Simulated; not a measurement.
# HfSiO4: field gradients as cell or settings change, part 2 of 4

More tests of how the quadrupolar parameters of HfSiO4 respond to changes of cell, atoms or settings. The cell is a structure deposited in the COD. Its positions were relaxed in an earlier run. Planned: z stretched by -3 %, ions relaxed; z stretched by -2 %, ions relaxed; z stretched by -1 %, ions relaxed; z stretched by +1 %, ions relaxed.

DFT, PBE, plane-wave PAW, default files, scalar-relativistic, frozen cores.

### 3 Z stretched by -2 %, ions relaxed

Contents of input.yaml:

```yaml
crystal:
  lattice:
    - [-3.28625, 3.28625, 2.921968]
    - [3.28625, -3.28625, 2.921968]
    - [3.28625, 3.28625, -2.921968]
  atoms:
    - { symbol: Hf, position: [0.75, 0.25, 0.5] }
    - { symbol: Hf, position: [0.0, 0.0, 0.0] }
    - { symbol: Si, position: [0.25, 0.75, 0.5] }
    - { symbol: Si, position: [0.5, 0.5, 0.0] }
    - { symbol: O, position: [0.1340001784, 0.3192780827, 0.8147220957] }
    - { symbol: O, position: [0.0692780827, 0.754555987, 0.6852779043] }
    - { symbol: O, position: [0.504555987, 0.3192780827, 0.1852779043] }
    - { symbol: O, position: [0.0692780827, 0.3840001784, 0.3147220957] }
    - { symbol: O, position: [0.6159998216, 0.9307219173, 0.6852779043] }
    - { symbol: O, position: [0.6807219173, 0.8659998216, 0.1852779043] }
    - { symbol: O, position: [0.245444013, 0.9307219173, 0.3147220957] }
    - { symbol: O, position: [0.6807219173, 0.495444013, 0.8147220957] }
kpoints:
  mp_grid: { grid: [7, 7, 7] }
scf:
  occupations: { method: fermi_dirac, width: 0.02 }
hamiltonian:
  xc: pbe
  pseudopotentials: { kind: paw, frozen_core: stored }
output:
  forces: true
  stress: true
  populations: true
  efg: { quadrupole_moments_barn: { Hf: 3.365, O: -0.02558 } }
  write_density: true
  write_potential: true
  elf: true
  volumetric_format: npy
relax:
  f_tol: 0.02
  max_steps: 60
```

On the command line:

```bash
$ dft run input.yaml --threads 4 --pin off --max-ram 8192MiB --backend cpu --events-out ev --progress --plain --runs-dir out
```

The program printed:

```text
Warning: output.stress: scf.convergence.dr2_threshold = 1e-7 eV (the SCF's general default) is looser than the 1.2e-9 eV advised for a printed stress (1e-10 eV for each atom of the cell: 12). What an SCF threshold leaves in a stress goes as its square root, and in the free energy as the threshold itself, and one threshold admits the most on a small cell: of the crystals measured, under no hybrid functional and no lock of the moments, on runs that ended without the residual-converged pass, on stresses that held no estimate of that error, the worst erred by over 100 MPa in a component at 1e-7 eV an atom and by under 5 at 1e-10. Every solve of this run answers to scf.convergence.dr2_threshold, and the tensor of one is reported: a single SCF on the reported geometry and on this run's grids (its basis.xc_grid and basis.ecutrho_ratio typed), with scf.convergence.dr2_threshold at 1.2e-9 eV or tighter, prints it and tightens no other solve. Else set scf.convergence.dr2_threshold to 1.2e-9 eV or tighter. The threshold is an SCF's pass mark: one that does not reach it within its budget of iterations ends unconverged, or closes short of it on a stop that the run arms, and scf.convergence.dr2_threshold's page says what that costs each kind of run
Warning: RAYON_NUM_THREADS=4 ignored (pool sized by the plan → 4); use --threads N
Hf: output.efg is read without spin–orbit coupling, which moves field gradients at and beside such atoms by some per cent and up to a factor of two; PAW files take it under magnetization.noncollinear and magnetization.spin_orbit
Engine: dft, x86_64-unknown-linux-gnu
Pseudopotentials: kind: paw
Pseudopotential: Hf, paw, valence charge 26, recommended cutoff 420 eV (normal), Hf.paw
Pseudopotential: Si, paw, valence charge 4, recommended cutoff 420 eV (normal), Si.paw
Pseudopotential: O, paw, valence charge 6, recommended cutoff 420 eV (normal), O.paw
Functional definition: PBE
  parameter kappa = 0.804
  parameter beta = 0.06672455060314922
  exchange = pbe_x(kappa = kappa, mu = beta*pi^2/3)
  correlation = pbe_c(beta = beta)
Crystal: 12 atoms, lattice volume = 126.222 Å³
Basis set: ecut = 420 eV, 2481 PW (Γ), exchange–correlation on 80×80×80 points (8 copies of the dense FFT grid, shifted against one another)
Bands: 66, of which v1, the nominal top of the filled ones, is band 54 counted from 1 (53 counted from 0)
Symmetry: 16 space group operations
Space group: I41/amd (ITA 141), of the structure as read, at distance tolerance 5.0e-5 Å
k-points: 40 of 343
Non-local potential: Hf, projectors of the file, l = 0: 3, l = 1: 2, l = 2: 2, l = 3: 3
Non-local potential: Si, projectors of the file, l = 0: 2, l = 1: 2, l = 2: 2
Non-local potential: O, projectors of the file, l = 0: 2, l = 1: 2, l = 2: 1
PAW form: soft (Blöchl's): semilocal exchange-correlation on the pseudo side does not see the compensation charge
PAW one-centre angular grid: Hf, 590 points (default); XC on 64 Gauss nodes
PAW one-centre angular grid: Si, 110 points (default); XC on 64 Gauss nodes
PAW one-centre angular grid: O, 110 points (default); XC on 64 Gauss nodes
Initial density: superposition of atomic densities (neutral atoms: chi_scale 0, normalization atom), corrected by the library's trained network
Initial wavefunctions: pseudopotential atomic-orbital guess
Functional: x = pbe(κ = 0.804, μ = 0.2195149727645171), c = pbe(β = 0.06672455060314922)
SCF iter   1: F=—  HF=-37271.455345 eV  |F-HF|=—  |Δ(HF+E_count)|=         —  Δρ=2.13e-3  dr2=4.42e-3  ethr=1.77e-3  ⟨swp⟩=6.2  Hψ=10554  notcnv=0  defer=12
preconditioner: auto → Resta (q_TF=auto, 2.658 Å⁻¹)  ε∞=4.6  [insulator: Δε(μ)=5.529 eV  Ē_g=17.847 eV  σ=0.020 eV  W_gap=1.00  n_scr=42 (ndim 8)  ℏωp=33.7 eV  f_vac=0.044  D(μ)=0.00/eV (n_scr^D=0)  ε∞_Penn≈4.6]
SCF iter   2: F=—  HF=-37271.456476 eV  |F-HF|=—  |Δ(HF+E_count)|=   1.13e-3  Δρ=1.19e-3  dr2=9.78e-4  ethr=4.09e-6  ⟨swp⟩=2.0  Hψ=5420  notcnv=0  defer=177
SCF iter   3: F=—  HF=-37271.457158 eV  |F-HF|=—  |Δ(HF+E_count)|=   6.82e-4  Δρ=3.31e-4  dr2=1.61e-4  ethr=9.05e-7  ⟨swp⟩=2.0  Hψ=4581  notcnv=0  defer=177
SCF iter   4: F=—  HF=-37271.457165 eV  |F-HF|=—  |Δ(HF+E_count)|=   6.62e-6  Δρ=1.35e-4  dr2=2.71e-5  ethr=1.49e-7  ⟨swp⟩=2.0  Hψ=4623  notcnv=0  defer=177
iter 5 did not close the SCF: its close was put off for the readings that it lacked (scf_convergence_deferred on its scf_iter line)
SCF iter   5: F=-37271.457165 eV  HF=-37271.457168 eV  |F-HF|=3.36e-6  |Δ(HF+E_count)|=   3.47e-6  Δρ=6.07e-5  dr2=6.21e-6  ethr=2.51e-8  ⟨swp⟩=2.2  Hψ=4193  notcnv=0  defer=177
SCF iter   6: F=-37271.457169 eV  HF=-37271.457169 eV  |F-HF|=5.14e-7  |Δ(HF+E_count)|=   7.85e-7  Δρ=3.74e-5  dr2=1.58e-6  ethr=5.75e-9  ⟨swp⟩=7.0  Hψ=19065  notcnv=0
SCF 1 converged in 6 iterations: F = -37271.457169 eV  dr2 = 1.58e-6
relax step   1: F+E_penalty+E_count = -37271.45716853 eV  Δ(F+E_penalty+E_count) = +0.000e0 eV  max|allowed force component| = 1.672e-1 eV/Å  Δτ_max = 0.0000 Å  (6 SCF iters, dr2 threshold 1.00e-5 eV, accepted)
Initial density: handed on by an earlier stage of this run
Initial wavefunctions: those handed on with the density
iter 1 solved again at ethr=2.36e-7 eV; its pass at ethr=3.10e-3 eV (dr2=2.55e-4 eV) is discarded
SCF iter   1: F=—  HF=-37271.459519 eV  |F-HF|=—  |Δ(HF+E_count)|=         —  Δρ=4.20e-4  dr2=2.60e-4  ethr=2.36e-7  ⟨swp⟩=1.8  Hψ=6570  notcnv=0  defer=177
preconditioner: auto → Resta (q_TF=auto, 2.658 Å⁻¹)  ε∞=4.6  [insulator: Δε(μ)=5.560 eV  Ē_g=17.844 eV  σ=0.020 eV  W_gap=1.00  n_scr=42 (ndim 8)  ℏωp=33.7 eV  f_vac=0.048  D(μ)=0.00/eV (n_scr^D=0)  ε∞_Penn≈4.6]
SCF iter   2: F=—  HF=-37271.459416 eV  |F-HF|=—  |Δ(HF+E_count)|=   1.03e-4  Δρ=1.87e-4  dr2=4.79e-5  ethr=2.36e-7  ⟨swp⟩=2.0  Hψ=3325  notcnv=0  defer=177
SCF iter   3: F=—  HF=-37271.459401 eV  |F-HF|=—  |Δ(HF+E_count)|=   1.43e-5  Δρ=6.02e-5  dr2=3.53e-6  ethr=4.43e-8  ⟨swp⟩=3.0  Hψ=4286  notcnv=0  defer=177
SCF iter   4: F=-37271.459400 eV  HF=-37271.459400 eV  |F-HF|=1.84e-7  |Δ(HF+E_count)|=   1.26e-6  Δρ=1.67e-5  dr2=3.02e-7  ethr=1.62e-9  ⟨swp⟩=9.0  Hψ=21084  notcnv=0
SCF 2 converged in 4 iterations: F = -37271.459400 eV  dr2 = 3.02e-7
relax step   2: F+E_penalty+E_count = -37271.45939984 eV  Δ(F+E_penalty+E_count) = -2.231e-3 eV  max|allowed force component| = 7.094e-2 eV/Å  Δτ_max = 0.0020 Å  (4 SCF iters, dr2 threshold 1.75e-6 eV, accepted)
SCF iter   1: F=—  HF=-37271.459955 eV  |F-HF|=—  |Δ(HF+E_count)|=         —  Δρ=3.19e-4  dr2=1.39e-4  ethr=1.36e-6  ⟨swp⟩=2.2  Hψ=5510  notcnv=0  defer=177
preconditioner: auto → Resta (q_TF=auto, 2.658 Å⁻¹)  ε∞=4.6  [insulator: Δε(μ)=5.566 eV  Ē_g=17.842 eV  σ=0.020 eV  W_gap=1.00  n_scr=42 (ndim 8)  ℏωp=33.7 eV  f_vac=0.047  D(μ)=0.00/eV (n_scr^D=0)  ε∞_Penn≈4.6]
SCF iter   2: F=—  HF=-37271.459918 eV  |F-HF|=—  |Δ(HF+E_count)|=   3.72e-5  Δρ=1.46e-4  dr2=2.78e-5  ethr=1.29e-7  ⟨swp⟩=2.4  Hψ=4315  notcnv=0  defer=177
SCF iter   3: F=—  HF=-37271.459876 eV  |F-HF|=—  |Δ(HF+E_count)|=   4.21e-5  Δρ=4.94e-5  dr2=2.60e-6  ethr=2.57e-8  ⟨swp⟩=3.0  Hψ=4303  notcnv=0  defer=177
SCF iter   4: F=—  HF=-37271.459875 eV  |F-HF|=—  |Δ(HF+E_count)|=   8.19e-7  Δρ=1.44e-5  dr2=3.10e-7  ethr=2.40e-9  ⟨swp⟩=2.0  Hψ=4440  notcnv=0  defer=177
SCF iter   5: F=-37271.459875 eV  HF=-37271.459875 eV  |F-HF|=3.45e-8  |Δ(HF+E_count)|=   5.08e-8  Δρ=5.85e-6  dr2=5.01e-8  ethr=9.26e-11  ⟨swp⟩=8.0  Hψ=16757  notcnv=0
SCF 3 converged in 5 iterations: F = -37271.459875 eV  dr2 = 5.01e-8
relax step   3: F+E_penalty+E_count = -37271.45987519 eV  Δ(F+E_penalty+E_count) = -4.754e-4 eV  max|allowed force component| = 4.614e-3 eV/Å  Δτ_max = 0.0015 Å  (5 SCF iters, accepted)
NSCF: frozen V_eff on 40 k-points
the band table was solved once a step of the walk had ended and its energy, with any forces and stress, was formed, with the checks that follow a solve (12006 applications of the Hamiltonian). They found nothing against the state; the energy, forces and stress were not computed again (output.eigenvalues in the input reference)
SCF converged after 5 iterations
Free energy (F): -37271.459875 eV
Harris-Foulkes:  -37271.459875 eV  (|F-HF|=3.45e-8)
Internal energy: -37271.459875 eV  (E = F + TS)
E sigma→0 (E₀):  -37271.459875 eV
Fermi energy:    13.141522 eV
--- Per-component energies (eV) ---
  E_band       = -168.795017
  E_kinetic    = 2358.443949
  E_local      = -15860.277144  (includes V_loc(G=0)·N_el)
  E_nonlocal   = -2050.968347
  E_hartree    = 7109.263565
  E_xc         = -1307.742549
  E_vxc        = -1388.746102  (∫ρ·V_xc dr)
  E_paw        = -16149.765826  (= ΣΔE_a)
  E_vpaw       = 2554.194970  (= ΣTr[D̂ρ^β])
  E_aug_tail   = 0.020065  (compensation charges beyond the density's cutoff)
  E_ewald      = -11370.433589
  E_smearing   = -0.000000  (= −TS)
  E_closure    = -0.000000  (closes the sum)
  Σ components = -37271.459875   (vs F -37271.459875, Δ=0.00e0)
--- Forces (eV/Å), atoms counted from 1 ---
  atom   1  Hf     0.00000000     0.00000000     0.00000000
  atom   2  Hf    -0.00000000     0.00000000     0.00000000
  atom   3  Si     0.00000000    -0.00000000     0.00000000
  atom   4  Si    -0.00000000     0.00000000     0.00000000
  atom   5  O      0.00000000    -0.00172705     0.00461402
  atom   6  O      0.00172705    -0.00000000     0.00461402
  atom   7  O     -0.00000000     0.00172705     0.00461402
  atom   8  O     -0.00172705     0.00000000     0.00461402
  atom   9  O      0.00000000     0.00172705    -0.00461402
  atom  10  O      0.00172705    -0.00000000    -0.00461402
  atom  11  O      0.00000000    -0.00172705    -0.00461402
  atom  12  O     -0.00172705     0.00000000    -0.00461402
  max |Σ_I F_I| component: 9.32e-18 eV/Å
--- Stress (GPa, compression-positive) ---
       10.157509      -0.000000       0.000000
       -0.000000      10.157509       0.000000
       -0.000000      -0.000000      18.052014
  P = ⅓ Tr σ = 12.7890 GPa (127.890 kbar)
--- PAW observables at the nuclei: V_zz in 10²¹ V/m², potentials from the cell's mean, atoms counted from 1 ---
  atom   1  Hf V_zz =   +10.810620   η = 0.0000   by run symmetry: allowed   C_q = +879.6098 MHz
            electrostatic potential = -14176.178187 V   contact ρ = none
  atom   2  Hf V_zz =   +10.810620   η = 0.0000   by run symmetry: allowed   C_q = +879.6098 MHz
            electrostatic potential = -14176.178187 V   contact ρ = none
  atom   3  Si V_zz =    -1.758143   η = 0.0000   by run symmetry: allowed
            electrostatic potential = -1363.099254 V   contact ρ = none
  atom   4  Si V_zz =    -1.758143   η = 0.0000   by run symmetry: allowed
            electrostatic potential = -1363.099254 V   contact ρ = none
  atom   5  O  V_zz =    +4.599752   η = 0.9253   by run symmetry: allowed   C_q = -2.8450 MHz
            electrostatic potential = -626.905792 V   contact ρ = none
  atom   6  O  V_zz =    +4.599752   η = 0.9253   by run symmetry: allowed   C_q = -2.8450 MHz
            electrostatic potential = -626.905792 V   contact ρ = none
  atom   7  O  V_zz =    +4.599752   η = 0.9253   by run symmetry: allowed   C_q = -2.8450 MHz
            electrostatic potential = -626.905792 V   contact ρ = none
  atom   8  O  V_zz =    +4.599752   η = 0.9253   by run symmetry: allowed   C_q = -2.8450 MHz
            electrostatic potential = -626.905792 V   contact ρ = none
  atom   9  O  V_zz =    +4.599752   η = 0.9253   by run symmetry: allowed   C_q = -2.8450 MHz
            electrostatic potential = -626.905792 V   contact ρ = none
  atom  10  O  V_zz =    +4.599752   η = 0.9253   by run symmetry: allowed   C_q = -2.8450 MHz
            electrostatic potential = -626.905792 V   contact ρ = none
  atom  11  O  V_zz =    +4.599752   η = 0.9253   by run symmetry: allowed   C_q = -2.8450 MHz
            electrostatic potential = -626.905792 V   contact ρ = none
  atom  12  O  V_zz =    +4.599752   η = 0.9253   by run symmetry: allowed   C_q = -2.8450 MHz
            electrostatic potential = -626.905792 V   contact ρ = none
--- Band table (eV; the first three rows and the last of 40) ---
  k-point 0: bands = ["-49.8023", "-49.7928", "-18.6806", "-18.6806", "-18.6093", "-18.5936", "-18.4739", "-18.4739", "-8.9336", "-7.8345", "-6.9924", "-6.8090", "-6.4357", "-6.4357", "-6.3744", "-6.3744", "0.3181", "0.3207", "0.3265", "0.3265", "0.3450", "0.3450", "0.3488", "0.3522", "0.3529", "0.3538", "0.3620", "0.3620", "0.3639", "0.3639", "2.5949", "4.2703", "4.5084", "4.9370", "4.9370", "5.8306", "6.1344", "6.1495", "7.0770", "7.2578", "7.2578", "7.4117", "7.8370", "7.8370", "8.8358", "8.8358", "9.5760", "9.5760", "9.5798", "9.7564", "9.7564", "9.7969", "9.8057", "10.3710", "16.2877", "16.6664", "16.8386", "16.8429", "16.8429", "17.7866", "17.7954", "18.0900", "18.0900", "18.6659", "19.9429", "20.3852"]
  k-point 1: bands = ["-49.8018", "-49.7933", "-18.6880", "-18.6712", "-18.6065", "-18.5908", "-18.4851", "-18.4720", "-8.8580", "-7.8460", "-6.9630", "-6.7950", "-6.4788", "-6.4583", "-6.4473", "-6.4053", "0.3155", "0.3220", "0.3229", "0.3299", "0.3394", "0.3460", "0.3467", "0.3505", "0.3525", "0.3530", "0.3533", "0.3615", "0.3653", "0.3676", "2.7716", "4.4056", "4.6374", "4.9171", "4.9449", "5.9964", "6.2206", "6.3155", "6.6460", "6.8870", "7.5143", "7.6669", "7.6879", "7.7246", "8.8134", "8.8902", "9.4348", "9.5183", "9.5638", "9.5643", "9.5985", "9.7743", "9.8169", "10.2829", "16.2117", "16.4843", "16.7828", "16.8303", "17.1831", "17.8227", "17.9110", "17.9883", "18.2055", "19.0518", "20.0933", "20.3658"]
  k-point 2: bands = ["-49.8005", "-49.7946", "-18.6941", "-18.6447", "-18.6354", "-18.5539", "-18.5161", "-18.4738", "-8.6483", "-7.9072", "-6.8804", "-6.7543", "-6.6055", "-6.5836", "-6.5185", "-6.4908", "0.3135", "0.3155", "0.3247", "0.3307", "0.3339", "0.3347", "0.3405", "0.3478", "0.3500", "0.3519", "0.3523", "0.3642", "0.3676", "0.3682", "3.2505", "4.7417", "4.8427", "4.9971", "5.0364", "6.1528", "6.3001", "6.3096", "6.4765", "6.6689", "7.3952", "7.4105", "7.6152", "8.0486", "8.5402", "8.9284", "9.0429", "9.1919", "9.3748", "9.4828", "9.5304", "9.6977", "9.7702", "10.0593", "16.0781", "16.1816", "16.8220", "16.8679", "17.6536", "17.7132", "17.8886", "18.4391", "18.4720", "19.6138", "20.1582", "20.4525"]
  k-point 39: bands = ["-49.7978", "-49.7973", "-18.6951", "-18.6931", "-18.6085", "-18.5946", "-18.4668", "-18.4616", "-8.3522", "-8.2958", "-6.9784", "-6.9772", "-6.5227", "-6.4819", "-6.3732", "-6.3440", "0.3139", "0.3209", "0.3250", "0.3309", "0.3371", "0.3379", "0.3428", "0.3459", "0.3515", "0.3523", "0.3563", "0.3569", "0.3645", "0.3701", "3.4049", "3.5252", "5.0829", "5.1623", "5.4038", "5.6450", "6.5312", "6.6694", "7.2188", "7.2566", "7.2783", "7.3386", "8.4528", "8.4932", "8.5608", "8.6176", "8.7746", "8.8689", "8.9806", "9.1624", "9.2538", "9.3709", "9.4269", "9.4680", "16.7332", "16.7542", "17.1641", "17.1740", "17.3656", "17.3672", "18.0495", "18.1408", "19.1349", "19.2003", "20.1168", "20.2670"]
--- Relaxed structure (3 steps of the walk, 3 accepted, 0 SCFs on fresh bases) ---
  F+E_penalty+E_count = -37271.45987519 eV   max|allowed force component| = 4.614e-3 eV/Å
  atoms:
    - { symbol: Hf, position: [0.75, 0.24999999999999994, 0.49999999999999994] }
    - { symbol: Hf, position: [1.976314783857946e-21, 1.9763147838579785e-21, 5.498679713379031e-21] }
    - { symbol: Si, position: [0.24999999999999994, 0.75, 0.49999999999999994] }
    - { symbol: Si, position: [0.49999999999999994, 0.49999999999999994, 5.498679713378976e-21] }
    - { symbol: O, position: [0.13330705852350824, 0.3191064143857002, 0.814200644137808] }
    - { symbol: O, position: [0.06910641438570019, 0.7549057702478923, 0.685799355862192] }
    - { symbol: O, position: [0.5049057702478923, 0.31910641438570025, 0.18579935586219204] }
    - { symbol: O, position: [0.06910641438570023, 0.3833070585235082, 0.314200644137808] }
    - { symbol: O, position: [0.6166929414764918, 0.9308935856142997, 0.6857993558621921] }
    - { symbol: O, position: [0.6808935856142997, 0.8666929414764917, 0.18579935586219204] }
    - { symbol: O, position: [0.24509422975210765, 0.9308935856142997, 0.31420064413780796] }
    - { symbol: O, position: [0.6808935856142997, 0.4950942297521077, 0.814200644137808] }
--- Löwdin populations: 12 sites ---
  site symbol       q [e]
     0     Hf     24.4994
     1     Hf     24.4994
     2     Si      2.3300
     3     Si      2.3300
     4      O      6.7145
     5      O      6.7145
     6      O      6.7145
     7      O      6.7145
     8      O      6.7145
     9      O      6.7145
    10      O      6.7145
    11      O      6.7145
  spilling = 0.005787 (of n_electrons = 108.000000)
```

Wall time 8.6 s (4 threads of AMD EPYC 9R14 (Zen 4), shared host); peak memory 0.75 GiB.

Step by step:

```csv
step,energy change (eV),largest force component (eV/Å)
1,0.0000,0.167
2,-0.0022,0.071
3,-0.0027,0.005
```

Atom 7 and its like (O) moved farthest, 0.004 Å; the mean move was 0.002 Å.

At the end: gap on the mesh 5.57 eV, largest force 0.005 eV/Å, pressure 12.8 GPa.

Against step 2 (V_zz in 10²¹ V/m²):

```csv
site,atoms,"V_zz, step 2","V_zz, step 3","η, step 2","η, step 3"
Hf,"1, 2",9.46,10.81,0.00,0.00
Si,"3, 4",-1.62,-1.76,0.00,0.00
O,"5, 6, 7, …",4.45,4.60,0.96,0.93
```

The sizes of the gradients above 0.15 moved by 8 % in the median, 14 % at the site that moves most (small gradients counted from 0.15; Hf, 9.46 to 10.81). With rigid cores the core electrons don't respond to the crystal's field.

Axes a, b and c in the maps are those of this run's conventional cell (a, b, c = 6.572, 6.572, 5.844 Å).

Density in a lattice plane of the grid's cell (edges 6.57 and 5.84 Å, at 0.000 of the third edge), which holds Hf and Si and O.

Ten even steps from ' ' (0.05 e/Å³) to '@' (35.47 e/Å³):
```
**==..                                      ..==
....                                          ..
                    ..::--::..                  
                    ::**%%**::                  
        ....        ::**%%**::        ....      
      ....::..      ..::--::..      ..::....    
        ....                          ....      
                                                
                                                
                                                
                                                
                                                
                                                
                                                
                                                
....          ......          ......          ..
**==..      ........          ........      ..==
@@##::        ....              ....        ::##
```
Columns run along the first of these edges and rows up along the second, over one cell in 24 and 18 even steps from the bottom left corner. Atoms in the plane (fractional): Hf at (0.50, 0.75), Hf at (0.00, 0.00), Si at (0.50, 0.25), Si at (0.00, 0.50), O at (0.69, 0.07), O at (0.31, 0.07), O at (0.19, 0.68), O at (0.81, 0.68).

ELF in the same plane.

Values, 10 rows by 12 columns:
```
0.82 0.55 0.07 0.15 0.34 0.17 0.42 0.17 0.34 0.15 0.07 0.55
0.08 0.40 0.82 0.64 0.11 0.80 0.83 0.80 0.11 0.64 0.82 0.39
0.15 0.75 0.37 0.77 0.30 0.79 0.83 0.78 0.30 0.77 0.37 0.75
0.11 0.81 0.78 0.81 0.30 0.16 0.42 0.16 0.30 0.81 0.78 0.81
0.48 0.22 0.57 0.33 0.05 0.08 0.10 0.08 0.05 0.33 0.57 0.22
0.11 0.15 0.10 0.02 0.07 0.18 0.20 0.18 0.07 0.02 0.10 0.15
0.15 0.13 0.05 0.08 0.20 0.09 0.10 0.09 0.20 0.08 0.05 0.13
0.08 0.05 0.14 0.67 0.80 0.64 0.10 0.64 0.80 0.67 0.14 0.05
0.82 0.56 0.35 0.78 0.43 0.79 0.20 0.79 0.43 0.78 0.35 0.56
0.74 0.83 0.20 0.81 0.77 0.72 0.10 0.72 0.77 0.81 0.21 0.83
```
Columns run along the first of these edges and rows up along the second, over one cell in 12 and 10 even steps from the bottom left corner. Atoms in the plane (fractional): Hf at (0.50, 0.75), Hf at (0.00, 0.00), Si at (0.50, 0.25), Si at (0.00, 0.50), O at (0.69, 0.07), O at (0.31, 0.07), O at (0.19, 0.68), O at (0.81, 0.68).

Both are smooth fields of the valence electrons: close to the nuclei they are not physical.

Maxima of ELF outside the ion cores: 0.86 on the O–Si line, 0.7 Å from O; 0.85 in the shell around O, 0.7 Å from O.

(Continued in part 3 of 4.)
